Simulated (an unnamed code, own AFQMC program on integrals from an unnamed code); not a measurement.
**WCl+ (singlet): AFQMC on the coupled-cluster ladder, def2-TZVP**

Aim: compute WCl+ (singlet) with auxiliary-field quantum Monte Carlo on the same integrals as coupled cluster, and set the energies side by side.

Program: unnamed code, Gaussian basis, and an in-house AFQMC program on its integrals; all values are calculated. Level of theory: def2-TZVP, frozen cores. These are calculated values, not measurements.

To be run: CCSD(T) on RHF; PBE (unrestricted); CCSDT(Q) on RHF; CCSD(T) on RHF; CCSD(T) on RHF; r2SCAN (unrestricted); PBE0 (unrestricted); B3LYP (unrestricted); wB97M-V (unrestricted); B2PLYP (unrestricted); Phaseless AFQMC, CISD trial on RHF; UHF; CCSD(T) on UHF; CCSDT(Q) on UHF.

3 further runs of the same task are left out: 3 that didn't finish.

### Step 1. What is computed

The geometry is a PBE0/def2-TZVP stationary point (not a proven minimum) of the parent state, kept for this charge and spin. No spin-orbit coupling is included. Elements past krypton take def2 core potentials.

2 atoms, charge 1, spin multiplicity 1.

Atoms are counted from 1 here; the program's logs count them from 0.

Bond lengths: W1–Cl2 2.244 Å.

As a file:

| atom | x (Å) | y (Å) | z (Å) |
| --- | --- | --- | --- |
| W1 | 0.0000 | 0.0000 | 0.0000 |
| Cl2 | 0.0000 | 0.0000 | 2.2439 |

### Step 2. CCSD(T) on RHF

The input, in.yaml:

```yaml
crystal:
  periodic: [false, false, false]
  atoms:
    - {symbol: W, position_ang: [0.000000, 0.000000, 0.000000]}
    - {symbol: Cl, position_ang: [0.000000, 0.000000, 2.243923]}
basis:
  gaussian: {orbitals: def2-TZVP}
total_charge: 1
magnetization: {spin_polarized: false}
correlation: {method: ccsd_t, electrons: outside_noble_gas, hamiltonian_folder: ham}
```

The run is started by

```sh
$ dft run in.yaml --threads 1 --pin off --events-out ev --progress --plain --max-ram 24576MiB --backend cuda --devices 0, --max-vram 18GiB
```

Log, cut to the lines that bear on the results:

```text
Functional definition: HF
  name "HF"
  cite "Fock, Z. Phys. 61, 126 (1930) doi:10.1007/BF01340294"
  parent pbe
[...]
587 factors; integrals over basis functions are off by at most 7.6e-4 eV
[...]
mean field -14300.32011949 eV, -525.5270712861 hartree, gradient 2.7e-6 eV, S^2 0.000000; 19 other end points of the search recorded, 0 dependent functions left out; unrestricted orbitals would lower it
[...]
determinant -14300.32011949 eV, -525.5270712861 hartree, with singles and doubles -14308.88889132 eV, -525.8419678426 hartree
determinant -14299.92764801 eV, -525.5126482253 hartree, with singles and doubles -14308.15479247 eV, -525.8149902077 hartree
determinant -14299.91105095 eV, -525.5120382947 hartree, with singles and doubles -14308.10986117 eV, -525.8133390126 hartree
determinant -14299.39335095 eV, -525.4930131706 hartree, with singles and doubles -14307.96742241 eV, -525.8081044850 hartree
determinant -14298.41260914 eV, -525.4569715736 hartree, with singles and doubles -14307.70448975 eV, -525.7984418879 hartree
determinant -14298.41137855 eV, -525.4569263503 hartree, with singles and doubles -14307.99120078 eV, -525.8089783240 hartree
determinant -14297.68902850 eV, -525.4303804757 hartree, with singles and doubles -14306.43917459 eV, -525.7519424135 hartree
unrestricted determinant -14301.95923252 eV, -525.5873075789 hartree, S^2 1.9751
9 core orbitals not correlated: weight in the atoms' cores, before any rotation towards them, 0.998 or more for the frozen orbitals, at most 0.001 for the correlated occupied ones
reference -14300.32011949 eV, -525.5270712861 hartree; 6, 6 occupied and 62, 62 virtual orbitals, 587 factors
second order -7.71267848 eV of doubles, -0.00000000 eV of singles
cycle   1  -8.52780958 eV  change   -2.4e-1 eV  update   3.0e-2
[...]
cycle  26  -8.59083412 eV  change   -6.7e-6 eV  update   4.1e-6
perturbative correction -0.57764416 eV, -0.0212280314 hartree
Total energy: -14309.48859777 eV, -525.8640066482 hartree
```

It took 27 s on 1 × NVIDIA H100 80GB HBM3 with 1 thread of AMD EPYC 7R13 (Zen 3), shared host; peak host memory 1.7 GiB.

From the report: correlation -9.1685 eV; T1 0.046; largest double amplitude 0.22.

This run also writes the integrals to the folder ham.

### Step 3. PBE (unrestricted)

Edit in.yaml of step 2 so:

```diff
@@ -8,3 +8,4 @@
 total_charge: 1
-magnetization: {spin_polarized: false}
-correlation: {method: ccsd_t, electrons: outside_noble_gas, hamiltonian_folder: ham}
+magnetization: {spin_polarized: true, initial_magnetization: 0}
+hamiltonian: {xc: {name: PBE}}
+output: {orbitals: {seedname: orbitals}}
```

The run is started by

```sh
$ dft run in.yaml --threads 1 --pin off --events-out ev --progress --plain --max-ram 8192MiB --backend cpu
```

Log, cut to the lines that bear on the results:

```text
Functional definition: PBE
  name "PBE"
  cite "Perdew, Burke & Ernzerhof, Phys. Rev. Lett. 77, 3865 (1996) doi:10.1103/PhysRevLett.77.3865"
  parent pbe
[...]
580 factors; their error is unknown
[...]
mean field -14333.43506106 eV, -526.7440229426 hartree, gradient 9.3e-6 eV, S^2 1.926494; 38 other end points of the search recorded, 0 dependent functions left out
reference -14333.43509470 eV, -526.7440241789 hartree; 15, 15 occupied and 62, 62 virtual orbitals, 580 factors
Total energy: -14333.43509470 eV, -526.7440241789 hartree
```

It took 42 s on 1 thread of AMD EPYC 7R13 (Zen 3), shared host; peak memory 1.7 GiB.

From the report: ⟨S²⟩ of the determinant 1.926 (pure singlet: 0.00). The determinant is far from a pure spin state, so its energy mixes those of several spin states (harmless only where they are near-degenerate, as at dissociation).

### Step 4. CCSDT(Q) on RHF

The input, in.yaml:

```yaml
crystal:
  periodic: [false, false, false]
  atoms:
    - {symbol: W, position_ang: [0.000000, 0.000000, 0.000000]}
    - {symbol: Cl, position_ang: [0.000000, 0.000000, 2.243923]}
basis:
  gaussian: {orbitals: def2-TZVP}
total_charge: 1
magnetization: {spin_polarized: false}
correlation: {method: ccsdt_q, electrons: outside_noble_gas}
```

The run is started by

```sh
$ dft run in.yaml --threads 1 --pin off --events-out ev --progress --plain --max-ram 24576MiB --backend cuda --devices 0, --max-vram 18GiB
```

Log, cut to the lines that bear on the results:

```text
Functional definition: HF
  name "HF"
  cite "Fock, Z. Phys. 61, 126 (1930) doi:10.1007/BF01340294"
  parent pbe
[...]
1019 factors; integrals over basis functions are off by at most 1.4e-7 eV
[...]
mean field -14300.32014286 eV, -525.5270721451 hartree, gradient 2.7e-6 eV, S^2 0.000000; 19 other end points of the search recorded, 0 dependent functions left out; unrestricted orbitals would lower it
[...]
determinant -14300.32014286 eV, -525.5270721451 hartree, with singles and doubles -14308.88894016 eV, -525.8419696375 hartree
determinant -14299.92767377 eV, -525.5126491720 hartree, with singles and doubles -14308.15483952 eV, -525.8149919369 hartree
determinant -14299.91107617 eV, -525.5120392214 hartree, with singles and doubles -14308.10990669 eV, -525.8133406856 hartree
determinant -14299.39337818 eV, -525.4930141711 hartree, with singles and doubles -14307.96746686 eV, -525.8081061183 hartree
determinant -14298.41264763 eV, -525.4569729881 hartree, with singles and doubles -14307.70370319 eV, -525.7984129825 hartree
determinant -14298.41141795 eV, -525.4569277983 hartree, with singles and doubles -14307.99124758 eV, -525.8089800439 hartree
determinant -14297.68904916 eV, -525.4303812350 hartree, with singles and doubles -14306.43921242 eV, -525.7519438035 hartree
unrestricted determinant -14301.95925785 eV, -525.5873085098 hartree, S^2 1.9751
9 core orbitals not correlated: weight in the atoms' cores, before any rotation towards them, 0.998 or more for the frozen orbitals, at most 0.001 for the correlated occupied ones
reference -14300.32014286 eV, -525.5270721451 hartree; 6, 6 occupied and 62, 62 virtual orbitals, 1019 factors
second order -7.71270683 eV of doubles, -0.00000000 eV of singles
cycle   1  -8.02436548 eV  change   -3.1e-1 eV  update   1.4e-1
[...]
cycle   5  -9.36299852 eV  change    2.1e-7 eV  update   2.5e-7
perturbative correction -0.09349161 eV, -0.0034357532 hartree
Total energy: -14309.77663299 eV, -525.8745917475 hartree
```

Run time: 20 s. Hardware: 1 × NVIDIA H100 80GB HBM3 with 1 thread of AMD EPYC 7R13 (Zen 3), shared host; peak host memory 1.7 GiB.

From the report: correlation -9.4565 eV; T1 0.051; largest double amplitude 0.48.

### Step 5. CCSD(T) on RHF

The input, in.yaml:

```yaml
crystal:
  periodic: [false, false, false]
  atoms:
    - {symbol: W, position_ang: [0.000000, 0.000000, 0.000000]}
    - {symbol: Cl, position_ang: [0.000000, 0.000000, 2.243923]}
basis:
  gaussian: {orbitals: def2-TZVPP}
total_charge: 1
magnetization: {spin_polarized: false}
correlation: {method: ccsd_t, electrons: outside_noble_gas}
```

Same command.

Log, cut to the lines that bear on the results:

```text
Functional definition: HF
  name "HF"
  cite "Fock, Z. Phys. 61, 126 (1930) doi:10.1007/BF01340294"
  parent pbe
[...]
620 factors; integrals over basis functions are off by at most 9.8e-4 eV
[...]
mean field -14300.41461320 eV, -525.5305438659 hartree, gradient 2.0e-6 eV, S^2 0.000000; 17 other end points of the search recorded, 0 dependent functions left out; unrestricted orbitals would lower it
[...]
determinant -14300.41461320 eV, -525.5305438659 hartree, with singles and doubles -14309.48182016 eV, -525.8637575756 hartree
determinant -14299.97698268 eV, -525.5144612409 hartree, with singles and doubles -14308.70401813 eV, -525.8351738782 hartree
determinant -14299.49385155 eV, -525.4967064993 hartree, with singles and doubles -14308.56211861 eV, -525.8299591670 hartree
[...]
determinant -14297.82333804 eV, -525.4353162604 hartree, with singles and doubles -14306.90186680 eV, -525.7689460386 hartree
determinant -14300.41461320 eV, -525.5305438659 hartree, with singles and doubles -14309.44785915 eV, -525.8625095318 hartree
determinant -14299.99922457 eV, -525.5152786154 hartree, with singles and doubles -14308.78404466 eV, -525.8381147990 hartree
unrestricted determinant -14302.10579065 eV, -525.5926934909 hartree, S^2 1.9791
9 core orbitals not correlated: weight in the atoms' cores, before any rotation towards them, 0.998 or more for the frozen orbitals, at most 0.001 for the correlated occupied ones
reference -14300.41461320 eV, -525.5305438659 hartree; 6, 6 occupied and 83, 83 virtual orbitals, 620 factors
second order -8.25972310 eV of doubles, -0.00000000 eV of singles
cycle   1  -9.03324372 eV  change    2.2e-6 eV  update   3.7e-6
perturbative correction -0.62897092 eV, -0.0231142551 hartree
Total energy: -14310.07682784 eV, -525.8856237048 hartree
```

Run time: 42 s. Hardware: 1 × NVIDIA H100 80GB HBM3 with 1 thread of AMD EPYC 7R13 (Zen 3), shared host; peak host memory 1.7 GiB.

From the report: correlation -9.6622 eV; T1 0.045; largest double amplitude 0.20.

### Step 6. CCSD(T) on RHF

Edit in.yaml of step 5 so:

```diff
@@ -6,3 +6,3 @@
 basis:
-  gaussian: {orbitals: def2-TZVPP}
+  gaussian: {orbitals: "def2-QZVPP.json"}
 total_charge: 1
```

Launched as before.

Log, cut to the lines that bear on the results:

```text
Functional definition: HF
  name "HF"
  cite "Fock, Z. Phys. 61, 126 (1930) doi:10.1007/BF01340294"
  parent pbe
[...]
906 factors; integrals over basis functions are off by at most 1.5e-3 eV
[...]
mean field -14300.81093813 eV, -525.5451085383 hartree, gradient 2.0e-6 eV, S^2 0.000000; 18 other end points of the search recorded, 0 dependent functions left out; unrestricted orbitals would lower it
[...]
determinant -14300.81093813 eV, -525.5451085383 hartree, with singles and doubles -14310.58925150 eV, -525.9044549269 hartree
determinant -14300.37040413 eV, -525.5289192126 hartree, with singles and doubles -14309.82231509 eV, -525.8762705335 hartree
determinant -14299.89238350 eV, -525.5113522786 hartree, with singles and doubles -14309.67960748 eV, -525.8710261258 hartree
determinant -14298.97934757 eV, -525.4777988267 hartree, with singles and doubles -14309.63750829 eV, -525.8694790091 hartree
determinant -14298.23426244 eV, -525.4504174535 hartree, with singles and doubles -14308.12824817 eV, -525.8140147226 hartree
unrestricted determinant -14302.51911075 eV, -525.6078827243 hartree, S^2 1.9805
9 core orbitals not correlated: weight in the atoms' cores, before any rotation towards them, 0.998 or more for the frozen orbitals, at most 0.001 for the correlated occupied ones
reference -14300.81093813 eV, -525.5451085383 hartree; 6, 6 occupied and 136, 136 virtual orbitals, 906 factors
second order -8.97715119 eV of doubles, -0.00000000 eV of singles
cycle   1  -9.59662317 eV  change   -7.7e-1 eV  update   3.5e-2
[...]
cycle  23  -9.66212226 eV  change   -4.1e-6 eV  update   4.6e-6
perturbative correction -0.69318561 eV, -0.0254741013 hartree
Total energy: -14311.16624599 eV, -525.9256590834 hartree
```

Run time: 27 s. Hardware: 1 × NVIDIA H100 80GB HBM3 with 1 thread of AMD EPYC 7R13 (Zen 3), shared host; peak host memory 1.7 GiB.

From the report: correlation -10.3553 eV; T1 0.044; largest double amplitude 0.19.

### Step 7. r2SCAN (unrestricted)

The input, in.yaml:

```yaml
crystal:
  periodic: [false, false, false]
  atoms:
    - {symbol: W, position_ang: [0.000000, 0.000000, 0.000000]}
    - {symbol: Cl, position_ang: [0.000000, 0.000000, 2.243923]}
basis:
  gaussian: {orbitals: def2-TZVP}
total_charge: 1
magnetization: {spin_polarized: true, initial_magnetization: 0}
hamiltonian: {xc: {name: r2SCAN}}
```

The run is started by

```sh
$ dft run in.yaml --threads 1 --pin off --events-out ev --progress --plain --max-ram 8192MiB --backend cpu
```

Log, cut to the lines that bear on the results:

```text
Functional definition: r2SCAN
  name "r2SCAN"
  cite "Furness, Kaplan, Ning, Perdew & Sun, J. Phys. Chem. Lett. 11, 8208 (2020) doi:10.1021/acs.jpclett.0c02405"
  cite "Furness, Kaplan, Ning, Perdew & Sun, J. Phys. Chem. Lett. 11, 9248 (2020) doi:10.1021/acs.jpclett.0c03077"
  parent r2scan
[...]
580 factors; their error is unknown
[...]
mean field -14337.80478511 eV, -526.9046073398 hartree, gradient 3.3e-6 eV, S^2 1.956225; 19 other end points of the search recorded, 0 dependent functions left out
reference -14337.80479802 eV, -526.9046078141 hartree; 15, 15 occupied and 62, 62 virtual orbitals, 580 factors
Total energy: -14337.80479802 eV, -526.9046078141 hartree
```

It took 77 s on 1 thread of AMD EPYC 7R13 (Zen 3), shared host; peak memory 1.7 GiB.

From the report: ⟨S²⟩ of the determinant 1.956 (pure singlet: 0.00). The determinant is far from a pure spin state, so its energy mixes those of several spin states (harmless only where they are near-degenerate, as at dissociation).

### Step 8. PBE0 (unrestricted)

Edit in.yaml of step 7 so:

```diff
@@ -9,2 +9,3 @@
 magnetization: {spin_polarized: true, initial_magnetization: 0}
-hamiltonian: {xc: {name: r2SCAN}}
+hamiltonian: {xc: {name: PBE0}}
+output: {orbitals: {seedname: orbitals}}
```

Launched as before.

Log, cut to the lines that bear on the results:

```text
Functional definition: PBE0
  name "PBE0"
  cite "Adamo & Barone, J. Chem. Phys. 110, 6158 (1999) doi:10.1063/1.478522"
  cite "Perdew, Burke & Ernzerhof, Phys. Rev. Lett. 77, 3865 (1996) doi:10.1103/PhysRevLett.77.3865"
  parent pbe
[...]
668 factors; their error is unknown
[...]
mean field -14333.12925609 eV, -526.7327848172 hartree, gradient 7.7e-6 eV, S^2 1.952647; 14 other end points of the search recorded, 0 dependent functions left out
reference -14333.12928126 eV, -526.7327857424 hartree; 15, 15 occupied and 62, 62 virtual orbitals, 668 factors
Total energy: -14333.12928126 eV, -526.7327857424 hartree
```

Wall time 23 s (1 thread of AMD EPYC 7R13 (Zen 3), shared host); peak memory 1.7 GiB.

From the report: ⟨S²⟩ of the determinant 1.953 (pure singlet: 0.00). The determinant is far from a pure spin state, so its energy mixes those of several spin states (harmless only where they are near-degenerate, as at dissociation).

### Step 9. B3LYP (unrestricted)

Edit in.yaml of step 8 so:

```diff
@@ -9,3 +9,2 @@
 magnetization: {spin_polarized: true, initial_magnetization: 0}
-hamiltonian: {xc: {name: PBE0}}
-output: {orbitals: {seedname: orbitals}}
+hamiltonian: {xc: {name: B3LYP}}
```

Launched as before.

Log, cut to the lines that bear on the results:

```text
Functional definition: B3LYP
  name "B3LYP"
  cite "Stephens, Devlin, Chabalowski & Frisch, J. Phys. Chem. 98, 11623 (1994) doi:10.1021/j100096a001"
  cite "Becke, Phys. Rev. A 38, 3098 (1988) doi:10.1103/PhysRevA.38.3098"
  cite "Lee, Yang & Parr, Phys. Rev. B 37, 785 (1988) doi:10.1103/PhysRevB.37.785"
  cite "Vosko, Wilk & Nusair, Can. J. Phys. 58, 1200 (1980) doi:10.1139/p80-159"
[...]
656 factors; their error is unknown
[...]
mean field -14338.59894915 eV, -526.9337923299 hartree, gradient 7.1e-6 eV, S^2 1.918316; 16 other end points of the search recorded, 0 dependent functions left out
reference -14338.59914186 eV, -526.9337994119 hartree; 15, 15 occupied and 62, 62 virtual orbitals, 656 factors
Total energy: -14338.59914186 eV, -526.9337994119 hartree
```

It took 34 s on 1 thread of AMD EPYC 7R13 (Zen 3), shared host; peak memory 1.7 GiB.

From the report: ⟨S²⟩ of the determinant 1.918 (pure singlet: 0.00). The determinant is far from a pure spin state, so its energy mixes those of several spin states (harmless only where they are near-degenerate, as at dissociation).

### Step 10. wB97M-V (unrestricted)

Edit in.yaml of step 9 so:

```diff
@@ -9,2 +9,3 @@
 magnetization: {spin_polarized: true, initial_magnetization: 0}
-hamiltonian: {xc: {name: B3LYP}}
+hamiltonian: {xc: {name: wB97M-V}}
+output: {orbitals: {seedname: orbitals}}
```

Launched as before.

Log, cut to the lines that bear on the results:

```text
Functional definition: wB97M-V
  name "wB97M-V"
  cite "Mardirossian & Head-Gordon, J. Chem. Phys. 144, 214110 (2016) doi:10.1063/1.4952647"
  cite "Becke, J. Chem. Phys. 107, 8554 (1997) doi:10.1063/1.475007"
  cite "Vydrov & Van Voorhis, J. Chem. Phys. 133, 244103 (2010) doi:10.1063/1.3521275"
  # Of w^i u^j: cxij and so on, Table III.
[...]
  gx(w, u) = 1 - cx + cx01*u + cx10*w
  gss(w, u) = css00 + css04*u^4 + css10*w + css20*w^2 + css43*w^4*u^3
  gos(w, u) = cos00 + cos10*w + (cos20 + cos21*u)*w^2 + (cos60 + cos61*u)*w^6
[...]
      + integral(e_c_pw_mod_opposite_spin*gos(b97_w_opposite, b97_u_opposite)) + vv10(b, c)
631 factors; their error is unknown
114 factors; integrals over basis functions are off by at most 4.3e-5 eV
[...]
mean field -14334.36351983 eV, -526.7781431730 hartree, gradient 2.5e-6 eV, S^2 1.911660; 10 other end points of the search recorded, 0 dependent functions left out
reference -14334.36355815 eV, -526.7781445813 hartree; 15, 15 occupied and 62, 62 virtual orbitals, 631 factors
Total energy: -14334.36355815 eV, -526.7781445813 hartree
```

It took 75 s on 1 thread of AMD EPYC 7R13 (Zen 3), shared host; peak memory 1.7 GiB.

From the report: ⟨S²⟩ of the determinant 1.912 (pure singlet: 0.00). The determinant is far from a pure spin state, so its energy mixes those of several spin states (harmless only where they are near-degenerate, as at dissociation).

### Step 11. B2PLYP (unrestricted)

Edit in.yaml of step 10 so:

```diff
@@ -9,3 +9,3 @@
 magnetization: {spin_polarized: true, initial_magnetization: 0}
-hamiltonian: {xc: {name: wB97M-V}}
-output: {orbitals: {seedname: orbitals}}
+hamiltonian: {xc: {name: B2PLYP}}
+correlation: {electrons: outside_noble_gas}
```

The command is unchanged.

Log, cut to the lines that bear on the results:

```text
Functional definition: B2PLYP
  name "B2PLYP"
  cite "Grimme, J. Chem. Phys. 124, 034108 (2006) doi:10.1063/1.2148954"
  cite "Becke, Phys. Rev. A 38, 3098 (1988) doi:10.1103/PhysRevA.38.3098"
  cite "Lee, Yang & Parr, Phys. Rev. B 37, 785 (1988) doi:10.1103/PhysRevB.37.785"
[...]
587 factors; integrals over basis functions are off by at most 7.6e-4 eV
[...]
mean field -14326.08503461 eV, -526.4739144529 hartree, gradient 3.1e-6 eV, S^2 1.953183; 12 other end points of the search recorded, 0 dependent functions left out
9 core orbitals not correlated: weight in the atoms' cores, before any rotation towards them, 0.999 or more for the frozen orbitals, at most 0.001 for the correlated occupied ones
reference -14326.08515657 eV, -526.4739189347 hartree; 6, 6 occupied and 62, 62 virtual orbitals, 587 factors
second order -9.32312870 eV of doubles, -0.00000000 eV of singles
Total energy: -14328.60240132 eV, -526.5664259730 hartree
```

Run time: 23 s. Hardware: 1 thread of AMD EPYC 7R13 (Zen 3), shared host; peak memory 1.7 GiB.

From the report: ⟨S²⟩ of the determinant 1.953 (pure singlet: 0.00). The determinant is far from a pure spin state, so its energy mixes those of several spin states (harmless only where they are near-degenerate, as at dissociation).

(Continued in part 2 of 2.)
